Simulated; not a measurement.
# GdOF: from a guess to a relaxed structure, part 3 of 4

Where does this trial cell of GdOF go when cell and atoms are let free?

DFT PBE, scalar-relativistic, plane waves, PAW.

## Step 4: Another rough relaxation

The end of the coarse run is made exact in the group found at a tolerance of 0.06 Å and reduced to its primitive cell.

Input file input.yaml:

```yaml
crystal:
  lattice:
    - [3.8192078218, 0.0, 0.0]
    - [-1.9096039109, 3.307530996, 0.0]
    - [0.0, 0.0, 2.9568453207]
  atoms:
    - { symbol: Gd, position: [0.0, 0.0, 0.0], spin: 7.56 }
    - { symbol: O, position: [0.6666666667, 0.3333333333, 0.5] }
    - { symbol: F, position: [0.3333333333, 0.6666666667, 0.5] }
basis:
  ecutwfc: 420
kpoints:
  mp_grid: { grid: [6, 6, 6] }
hamiltonian:
  xc: pbe
scf:
  occupations: { method: gaussian, width: 0.1 }
  lower_state_search: "off"
output:
  forces: true
  stress: true
  eigenvalues: true
  populations: true
magnetization:
  spin_polarized: true
relax:
  adjacent_minimum: "off"
  f_tol: 0.04
  max_steps: 70
  cell: { stress_tol: 0.4 }
```

Launch:

```
$ dft run input.yaml --threads 1 --pin off --max-ram 2560MiB --backend cpu --events-out ev --progress --plain --runs-dir out
```

Log:

```text
Warning: RAYON_NUM_THREADS=1 ignored (pool sized by the plan → 1); use --threads N
Gd: projections on atomic orbitals take those of the free atom [Kr 4d10] 4f7 5s2 5p6 5d1 6s2, of charge +0.00 (hamiltonian.pseudopotentials.projection_atoms); the dataset's partial waves leave at most 2.5e-4 of an orbital's norm unspanned inside its sphere
Engine: dft, aarch64-unknown-linux-gnu
Pseudopotentials: kind: paw
Pseudopotential: Gd, paw, valence charge 18, recommended cutoff 420 eV (normal), Gd.paw
Pseudopotential: O, paw, valence charge 6, recommended cutoff 420 eV (normal), O.paw
Pseudopotential: F, paw, valence charge 7, recommended cutoff 420 eV (normal), F.paw
Functional definition: PBE
  parameter kappa = 0.804
  parameter beta = 0.06672455060314922
  exchange = pbe_x(kappa = kappa, mu = beta*pi^2/3)
  correlation = pbe_c(beta = beta)
Crystal: 3 atoms, lattice volume = 37.351 Å³
Basis set: ecut = 420 eV, 729 PW (Γ), exchange–correlation on 54×54×40 points (8 copies of the dense FFT grid, shifted against one another)
Bands: 24, of which v1, the nominal top of the filled ones, is band 16 counted from 1 (15 counted from 0)
Symmetry: 12 space group operations
Space group: P-6m2 (ITA 187), of the structure as read, at distance tolerance 3.3e-5 Å
Magnetic group: BNS 187.209 (UNI 1439), of the structure as read, at distance tolerance 3.3e-5 Å
k-points: 28 of 216 (time reversal used)
Non-local potential: Gd, projectors of the file, l = 0: 3, l = 1: 2, l = 2: 2, l = 3: 3
Non-local potential: O, projectors of the file, l = 0: 2, l = 1: 2, l = 2: 1
Non-local potential: F, projectors of the file, l = 0: 2, l = 1: 2, l = 2: 1
PAW form: soft (Blöchl's): semilocal exchange-correlation on the pseudo side does not see the compensation charge
PAW one-centre angular grid: Gd, 590 points (default); XC on 64 Gauss nodes
PAW one-centre angular grid: O, 110 points (default); XC on 64 Gauss nodes
PAW one-centre angular grid: F, 110 points (default); XC on 64 Gauss nodes
Initial density: superposition of atomic densities (chi_scale 0.1, normalization cell, long waves kept (reshape's long-wave potential 0.00 eV rms))
Starting moments: Σ|m| = 7.56 μB on 1 of 3 sites
Initial wavefunctions: pseudopotential atomic-orbital guess
Functional: x = pbe(κ = 0.804, μ = 0.2195149727645171), c = pbe(β = 0.06672455060314922)
SCF iter   1: F=—  HF=-10734.788994 eV  |F-HF|=—  |Δ(HF+E_count)|=         —  Δρ=8.71e-1 (↑4.10e-1 ↓8.71e-1)  dr2=6.34e2  dr2_m=3.18e1  M=0.711 μB ∫|m|=0.713 μB  β_m=0.02  ethr=3.10e-3  ⟨swp⟩=5.1  Hψ=5409  notcnv=0
Mixer restart at iter 1: flushing history
preconditioner: auto → none  [metal: Δε(μ)=0.018 eV  Ē_g=13.143 eV  σ=0.100 eV  W_gap=0.10  n_scr=8 (ndim 8)  ℏωp=32.7 eV  f_vac=0.000  D(μ)=1.93/eV (n_scr^D=20)  sad-step TF]
SCF iter   2: F=—  HF=-10719.577460 eV  |F-HF|=—  |Δ(HF+E_count)|=    1.52e1  Δρ=6.29e-1 (↑3.61e-1 ↓6.29e-1)  dr2=3.92e2  dr2_m=1.31e1  M=2.029 μB ∫|m|=2.120 μB  β_m=0.03  ethr=3.10e-3  ⟨swp⟩=3.0  Hψ=2926  notcnv=0  defer=174
Mixer restart at iter 2: flushing history
SCF iter   3: F=—  HF=-10708.717110 eV  |F-HF|=—  |Δ(HF+E_count)|=    1.09e1  Δρ=2.71e-1 (↑1.99e-1 ↓2.71e-1)  dr2=5.82e0  dr2_m=1.78e1  M=7.100 μB ∫|m|=7.431 μB  β_m=0.10  ethr=3.10e-3  ⟨swp⟩=3.8  Hψ=3343  notcnv=0  defer=152
Mixer restart at iter 3: flushing history
SCF iter   4: F=—  HF=-10708.321352 eV  |F-HF|=—  |Δ(HF+E_count)|=   3.96e-1  Δρ=2.46e-1 (↑1.79e-1 ↓2.46e-1)  dr2=4.42e0  dr2_m=1.46e1  M=7.090 μB ∫|m|=7.396 μB  β_m=0.16  ethr=3.10e-3  ⟨swp⟩=2.5  Hψ=2152  notcnv=0  defer=108
Mixer restart at iter 4: flushing history
SCF iter   5: F=—  HF=-10707.791632 eV  |F-HF|=—  |Δ(HF+E_count)|=   5.30e-1  Δρ=2.08e-1 (↑1.51e-1 ↓2.08e-1)  dr2=2.80e0  dr2_m=1.05e1  M=7.069 μB ∫|m|=7.317 μB  β_m=0.27  ethr=3.10e-3  ⟨swp⟩=2.3  Hψ=2293  notcnv=0  defer=110
Mixer restart at iter 5: flushing history
SCF iter   6: F=—  HF=-10707.136742 eV  |F-HF|=—  |Δ(HF+E_count)|=   6.55e-1  Δρ=1.55e-1 (↑1.11e-1 ↓1.55e-1)  dr2=1.29e0  dr2_m=5.82e0  M=7.047 μB ∫|m|=7.164 μB  β_m=0.50  ethr=3.10e-3  ⟨swp⟩=2.4  Hψ=2446  notcnv=0  defer=111
Mixer restart at iter 6: flushing history
SCF iter   7: F=—  HF=-10706.492049 eV  |F-HF|=—  |Δ(HF+E_count)|=   6.45e-1  Δρ=7.97e-2 (↑5.80e-2 ↓7.97e-2)  dr2=4.11e-1  dr2_m=1.52e0  M=6.991 μB ∫|m|=6.995 μB  β_m=1.00  ethr=3.10e-3  ⟨swp⟩=2.3  Hψ=2878  notcnv=0  defer=114
SCF iter   8: F=—  HF=-10707.042490 eV  |F-HF|=—  |Δ(HF+E_count)|=   5.50e-1  Δρ=3.12e-2 (↑1.55e-2 ↓3.12e-2)  dr2=5.15e-1  dr2_m=6.52e-2  M=7.007 μB ∫|m|=7.008 μB  β_m=0.30  ethr=1.33e-3  ⟨swp⟩=3.0  Hψ=2575  notcnv=0  defer=115
Mixer restart at iter 8: flushing history
spin-set hold released at iteration 8 (site moments contracting): the magnetisation degrees of freedom join the quasi-Newton model from the next iteration; the mixer history was flushed
SCF iter   9: F=—  HF=-10708.838376 eV  |F-HF|=—  |Δ(HF+E_count)|=    1.80e0  Δρ=6.19e-2 (↑2.61e-2 ↓6.19e-2)  dr2=3.07e0  dr2_m=1.98e-1  M=6.622 μB ∫|m|=6.622 μB  β_m=0.37  ethr=1.33e-3  ⟨swp⟩=2.9  Hψ=2862  notcnv=0  defer=116
SCF iter  10: F=—  HF=-10711.231056 eV  |F-HF|=—  |Δ(HF+E_count)|=    2.39e0  Δρ=7.32e-2 (↑4.91e-2 ↓7.32e-2)  dr2=6.18e0  dr2_m=8.38e-2  M=7.000 μB ∫|m|=7.041 μB  β_m=0.32  ethr=1.33e-3  ⟨swp⟩=4.5  Hψ=3472  notcnv=0  defer=116
SCF iter  11: F=—  HF=-10710.835743 eV  |F-HF|=—  |Δ(HF+E_count)|=   3.95e-1  Δρ=5.45e-2 (↑2.20e-2 ↓5.45e-2)  dr2=2.44e0  dr2_m=1.22e-1  M=7.000 μB ∫|m|=7.042 μB  β_m=0.30  ethr=1.33e-3  ⟨swp⟩=3.1  Hψ=3070  notcnv=0  defer=108
SCF iter  12: F=—  HF=-10710.541270 eV  |F-HF|=—  |Δ(HF+E_count)|=   2.94e-1  Δρ=4.30e-2 (↑1.20e-2 ↓4.30e-2)  dr2=1.19e0  dr2_m=1.13e-1  M=7.006 μB ∫|m|=7.037 μB  β_m=0.65  ethr=1.33e-3  ⟨swp⟩=3.0  Hψ=2589  notcnv=0  defer=109
SCF iter  13: F=—  HF=-10710.395855 eV  |F-HF|=—  |Δ(HF+E_count)|=   1.45e-1  Δρ=3.17e-2 (↑7.79e-3 ↓3.17e-2)  dr2=5.44e-1  dr2_m=7.22e-2  M=7.007 μB ∫|m|=7.033 μB  β_m=0.79  ethr=1.33e-3  ⟨swp⟩=2.4  Hψ=1889  notcnv=0  defer=109
SCF iter  14: F=—  HF=-10710.317210 eV  |F-HF|=—  |Δ(HF+E_count)|=   7.86e-2  Δρ=2.01e-2 (↑5.23e-3 ↓2.01e-2)  dr2=2.14e-1  dr2_m=3.11e-2  M=7.015 μB ∫|m|=7.029 μB  β_m=0.62  ethr=1.33e-3  ⟨swp⟩=2.2  Hψ=1781  notcnv=0  defer=108
SCF iter  15: F=—  HF=-10710.310489 eV  |F-HF|=—  |Δ(HF+E_count)|=   6.72e-3  Δρ=1.89e-2 (↑5.29e-3 ↓1.89e-2)  dr2=1.93e-1  dr2_m=2.77e-2  M=7.015 μB ∫|m|=7.026 μB  β_m=0.81  ethr=6.89e-4  ⟨swp⟩=1.5  Hψ=1784  notcnv=0  defer=106
SCF iter  16: F=—  HF=-10710.283492 eV  |F-HF|=—  |Δ(HF+E_count)|=   2.70e-2  Δρ=1.04e-2 (↑2.84e-3 ↓1.04e-2)  dr2=5.52e-2  dr2_m=8.57e-3  M=7.022 μB ∫|m|=7.024 μB  β_m=0.69  ethr=6.24e-4  ⟨swp⟩=1.7  Hψ=1493  notcnv=0  defer=106
SCF iter  17: F=—  HF=-10710.273707 eV  |F-HF|=—  |Δ(HF+E_count)|=   9.78e-3  Δρ=8.88e-4 (↑3.28e-4 ↓8.88e-4)  dr2=3.02e-4  dr2_m=7.60e-5  M=7.027 μB ∫|m|=7.028 μB  β_m=0.91  ethr=1.78e-4  ⟨swp⟩=2.6  Hψ=2390  notcnv=0  defer=103
SCF iter  18: F=—  HF=-10710.274694 eV  |F-HF|=—  |Δ(HF+E_count)|=   9.86e-4  Δρ=1.84e-3 (↑1.84e-3 ↓1.83e-3)  dr2=5.45e-3  dr2_m=3.38e-5  M=7.027 μB ∫|m|=7.028 μB  β_m=0.91  ethr=9.75e-7  ⟨swp⟩=2.9  Hψ=2205  notcnv=0  defer=103
SCF iter  19: F=—  HF=-10710.273890 eV  |F-HF|=—  |Δ(HF+E_count)|=   8.04e-4  Δρ=5.09e-4 (↑1.72e-4 ↓5.09e-4)  dr2=1.59e-4  dr2_m=1.79e-5  M=7.028 μB ∫|m|=7.029 μB  β_m=0.83  ethr=9.75e-7  ⟨swp⟩=2.9  Hψ=2049  notcnv=0  defer=103
SCF iter  20: F=—  HF=-10710.273870 eV  |F-HF|=—  |Δ(HF+E_count)|=   2.06e-5  Δρ=1.05e-4 (↑8.59e-5 ↓1.05e-4)  dr2=2.45e-6  dr2_m=2.66e-6  M=7.029 μB ∫|m|=7.029 μB  β_m=0.87  ethr=5.14e-7  ⟨swp⟩=2.0  Hψ=1517  notcnv=0  defer=103
SCF iter  21: F=—  HF=-10710.273913 eV  |F-HF|=—  |Δ(HF+E_count)|=   4.35e-5  Δρ=6.84e-5 (↑3.43e-5 ↓6.84e-5)  dr2=3.35e-6  dr2_m=2.95e-7  M=7.029 μB ∫|m|=7.029 μB  β_m=0.79  ethr=7.91e-9  ⟨swp⟩=2.1  Hψ=2178  notcnv=0  defer=112
SCF iter  22: F=—  HF=-10710.273913 eV  |F-HF|=—  |Δ(HF+E_count)|=   6.40e-7  Δρ=1.97e-5 (↑1.59e-5 ↓1.97e-5)  dr2=3.42e-7  dr2_m=3.76e-8  M=7.029 μB ∫|m|=7.029 μB  β_m=0.89  ethr=7.91e-9  ⟨swp⟩=1.9  Hψ=1622  notcnv=0  defer=112
iter 23 did not close the SCF: its close was put off until two iterations running show no level that it waits for move by more than its bar (scf_convergence_deferred on its scf_iter line)
SCF iter  23: F=-10710.273912 eV  HF=-10710.273912 eV  |F-HF|=1.72e-8  |Δ(HF+E_count)|=   5.11e-8  Δρ=4.19e-6 (↑4.19e-6 ↓3.55e-6)  dr2=1.33e-8  dr2_m=2.43e-9  M=7.029 μB ∫|m|=7.030 μB  β_m=0.91  ethr=3.23e-10  ⟨swp⟩=9.4  Hψ=6852  notcnv=0
iter 24 did not close the SCF: its close was put off until two iterations running show no level that it waits for move by more than its bar (scf_convergence_deferred on its scf_iter line)
SCF iter  24: F=-10710.273912 eV  HF=-10710.273912 eV  |F-HF|=4.51e-9  |Δ(HF+E_count)|=  2.91e-10  Δρ=2.47e-6 (↑1.91e-6 ↓2.47e-6)  dr2=4.83e-9  dr2_m=1.13e-10  M=7.029 μB ∫|m|=7.030 μB  β_m=0.65  ethr=4.29e-11  ⟨swp⟩=2.1  Hψ=4107  notcnv=0
SCF iter  25: F=-10710.273912 eV  HF=-10710.273912 eV  |F-HF|=1.46e-11  |Δ(HF+E_count)|=   1.12e-9  Δρ=3.61e-7 (↑3.61e-7 ↓2.44e-7)  dr2=6.89e-12  dr2_m=2.92e-11  M=7.029 μB ∫|m|=7.030 μB  ethr=1.56e-11  ⟨swp⟩=1.5  Hψ=3571  notcnv=0
SCF 1 converged in 25 iterations: F = -10710.273912 eV  dr2 = 6.89e-12
relax step   1: F+E_penalty+E_count = -10710.27391250 eV  Δ(F+E_penalty+E_count) = +0.000e0 eV  max|allowed force component| = 1.079e-16 eV/Å  Δτ_max = 0.0000 Å  P = +0.037 GPa  Ω = 37.351 Å³  (25 SCF iters, dr2 threshold 1.00e-7 eV, accepted)
Initial density: handed on by an earlier stage of this run
Starting moments: Σ|m| = 7.56 μB on 1 of 3 sites; this step starts from the density that it was given
Initial wavefunctions: pseudopotential atomic-orbital guess (no wavefunctions were taken with the density)
iter 1 solved again at ethr=1.33e-8 eV; its pass at ethr=3.10e-3 eV (dr2=4.11e-6 eV) is discarded
SCF iter   1: F=—  HF=-10710.273913 eV  |F-HF|=—  |Δ(HF+E_count)|=         —  Δρ=3.64e-7 (↑3.64e-7 ↓2.55e-7)  dr2=1.51e-11  dr2_m=2.78e-11  M=7.029 μB ∫|m|=7.030 μB  β_m=0.30  ethr=1.33e-8  ⟨swp⟩=4.2  Hψ=10038  notcnv=0
eigensolver tolerance schedule: the retry pair's looser diagonalisation over-reported the residual by 272582.95 of it (diagonalisation noise at an unbounded share of the residual, at the tolerance the schedule requests for it); recorded, not acted on — ethr = c·dr2/N_el stays at c = 1.0e-1
preconditioner: auto → none  [metal: Δε(μ)=0.090 eV  Ē_g=13.048 eV  σ=0.100 eV  W_gap=0.42  n_scr=8 (ndim 8)  ℏωp=32.7 eV  f_vac=0.000  D(μ)=0.28/eV (n_scr^D=0)]
SCF iter   2: F=—  HF=-10710.273912 eV  |F-HF|=—  |Δ(HF+E_count)|=   2.37e-7  Δρ=2.78e-7 (↑2.78e-7 ↓2.44e-7)  dr2=1.89e-11  dr2_m=1.86e-11  M=7.029 μB ∫|m|=7.030 μB  β_m=0.36  ethr=1.00e-12  ⟨swp⟩=7.4  Hψ=5796  notcnv=0
SCF iter   3: F=-10710.273912 eV  HF=-10710.273912 eV  |F-HF|=2.18e-11  |Δ(HF+E_count)|=  9.09e-12  Δρ=2.90e-7 (↑1.72e-7 ↓2.90e-7)  dr2=3.21e-11  dr2_m=1.28e-11  M=7.029 μB ∫|m|=7.030 μB  ethr=1.00e-12  ⟨swp⟩=2.1  Hψ=3410  notcnv=0
SCF 2 converged in 3 iterations: F = -10710.273912 eV  dr2 = 3.21e-11
relax step   2: F+E_penalty+E_count = -10710.27391250 eV  Δ(F+E_penalty+E_count) = +1.091e-11 eV  max|allowed force component| = 1.141e-16 eV/Å  Δτ_max = 0.0000 Å  P = +0.037 GPa  Ω = 37.351 Å³  stress off target by 2.42e-1 GPa  SCF on the basis re-selected at this cell (its energy is not comparable with the rows above)  (3 SCF iters)
basis re-selected at this cell: Δ(F+E_penalty+E_count) = +1.091e-11 eV, ΔP = +0.000 GPa vs the last step (what re-selecting the basis moved, of the pressure what is left beyond the Pulay correction that the steps carried, after the strain that the cell walked since its last selection, with what the two solves' SCF thresholds leave and, on support functions, any second-order correction that the steps lacked; it is no measure of the basis error at this ecutwfc). This SCF's stress stands 2.42e-1 GPa from its target on what of the cell is left free (relax.cell.stress_tol is 4.00e-1 GPa) and its largest allowed force component is 1.14e-16 eV/Å (relax.f_tol is 4.00e-2 eV/Å): within both
SCF converged after 3 iterations
Magnetization: 7.0290 μB (19.0145 up, 11.9855 down)
Absolute magnetization: 7.0295 μB (∫|ρ↑−ρ↓|, with the PAW one-centre terms)
Spin contamination: 0.0186 ħ² per cell (⟨S²⟩ above its minimum at these occupations)
Per-site moments (μB) at R_I (Å): [(6.8683635644825864, 1.0950961939658994), (0.019021434532223304, 0.9095710239015169), (0.019170964814114948, 0.9095710239015169)]
Free energy (F): -10710.273912 eV
Harris-Foulkes:  -10710.273912 eV  (|F-HF|=2.18e-11)
Internal energy: -10710.272490 eV  (E = F + TS)
E sigma→0 (E₀):  -10710.273201 eV
Entropy (-TS):   -0.001422 eV (-0.474 meV/atom)
Fermi energy:    13.550705 eV
--- Per-component energies (eV) ---
  E_band       = 56.901789
  E_kinetic    = 781.815655
  E_local      = -2358.840453  (includes V_loc(G=0)·N_el)
  E_nonlocal   = 414.097184
  E_hartree    = 938.206873
  E_xc         = -387.214666
  E_vxc        = -449.933565  (∫ρ·V_xc dr)
  E_paw        = -6808.921216  (= ΣΔE_a)
  E_vpaw       = -206.655068  (= ΣTr[D̂ρ^β])
  E_aug_tail   = 0.004390  (compensation charges beyond the density's cutoff)
  E_ewald      = -3289.420257
  E_smearing   = -0.001422  (= −TS)
  E_closure    = -0.000000  (closes the sum)
  Σ components = -10710.273912   (vs F -10710.273912, Δ=0.00e0)
--- Forces (eV/Å), atoms counted from 1 ---
  atom   1  Gd     0.00000000    -0.00000000     0.00000000
  atom   2  O      0.00000000    -0.00000000     0.00000000
  atom   3  F     -0.00000000     0.00000000    -0.00000000
  max |Σ_I F_I| component: 1.02e-16 eV/Å
--- Stress (GPa, compression-positive) ---
       -0.064898       0.000000      -0.000000
        0.000000      -0.064898      -0.000000
       -0.000000      -0.000000       0.241809
  P = ⅓ Tr σ = 0.0373 GPa (0.373 kbar)
--- Band table (eV; the first three rows and the last of 56) ---
  k-point 0 ↑: bands = ["-31.3906", "-9.9462", "-8.5394", "-8.5394", "-7.9984", "-2.7203", "7.6843", "7.6843", "8.8240", "9.1678", "9.1678", "9.4151", "9.4151", "9.4334", "9.4555", "9.7437", "12.4085", "12.4085", "12.8930", "13.0897", "16.9911", "18.9285", "18.9285", "20.0065"]
  k-point 1 ↑: bands = ["-31.3380", "-10.0983", "-8.4774", "-8.4774", "-8.3105", "-2.5627", "7.7590", "7.7590", "8.3320", "9.2062", "9.2062", "9.3364", "9.4570", "9.4856", "9.4856", "9.5251", "12.1431", "12.1431", "12.2840", "14.6595", "18.2566", "18.2566", "18.3193", "19.5079"]
  k-point 2 ↑: bands = ["-31.2305", "-10.5849", "-8.6389", "-8.3501", "-8.3501", "-2.2660", "7.3107", "7.8882", "7.8882", "9.1838", "9.3137", "9.3156", "9.3156", "9.4598", "9.6274", "9.6274", "11.4748", "11.6182", "11.6182", "17.1413", "17.1413", "18.1642", "18.7334", "18.7334"]
  k-point 27 ↓: bands = ["-28.0756", "-9.6444", "-7.7794", "-6.2834", "-6.2733", "-2.7931", "7.9324", "8.1563", "8.8413", "10.4993", "10.9277", "13.6552", "14.3542", "14.5735", "14.5760", "14.6084", "14.6634", "14.6685", "14.6864", "18.6233", "19.5702", "20.1238", "20.4774", "21.0003"]
--- Relaxed structure (1 steps of the walk, 1 accepted, 1 SCFs on fresh bases) ---
  F+E_penalty+E_count = -10710.27391250 eV   max|allowed force component| = 1.141e-16 eV/Å   (the final SCF, on the basis selected at the relaxed cell)
  cell:  # Å, volume = 37.3513 Å³
    - [3.819207821793631, 0.0, 0.0]
    - [-1.9096039108968155, 3.3075309960055157, 0.0]
    - [0.0, 0.0, 2.9568453207]
  atoms:
    - { symbol: Gd, position: [0.0, 0.0, 0.0] }
    - { symbol: O, position: [0.6666666666666667, 0.33333333333333337, 0.5000000000000001] }
    - { symbol: F, position: [0.33333333333333337, 0.6666666666666667, 0.5000000000000001] }
--- Löwdin populations: 3 sites ---
  site symbol       q [e]    m [muB]
     0     Gd     16.9219     6.9764
     1      O      6.6112     0.0281
     2      F      7.3939     0.0235
  spilling = 0.002356 (of n_electrons = 31.000000)
```

Run time: 17 s. Hardware: 1 thread of Arm Neoverse V2, shared host; peak memory 0.34 GiB.

The steps of the relaxation:

| step | energy from step 1 (eV/cell) | largest force component (eV/Å) | pressure (GPa) | volume (Å³) |
| --- | --- | --- | --- | --- |
| 1 | 0.0000 | 0.0000 | 0.04 | 37.35 |
| 2 | 0.0000 | 0.0000 | 0.04 | 37.35 |

Step 1 is the start. Step 2 repeats the geometry before it on a plane-wave basis chosen anew for that cell, so its energy need not be comparable with the rows above.

|  | before | after | change |
| --- | --- | --- | --- |
| a (Å) | 3.819 | 3.819 | 0.0 % |
| b (Å) | 3.819 | 3.819 | 0.0 % |
| c (Å) | 2.957 | 2.957 | 0.0 % |
| volume (Å³/atom) | 12.45 | 12.45 | 0.0 % |
| shortest distance (Å) | 2.205 | 2.205 | 0.0 % |
| space group (0.01 Å) | P-6m2 | P-6m2 | same |

The run keeps the 12 symmetry operations of the start, so it could not have lowered the symmetry.

Site by site:

| atom | moment in the atom's sphere (μB) | Löwdin electrons |
| --- | --- | --- |
| Gd1 | 6.87 | 16.92 |
| O2 | 0.02 | 6.61 |
| F3 | 0.02 | 7.39 |

[end of part 3 of 4]
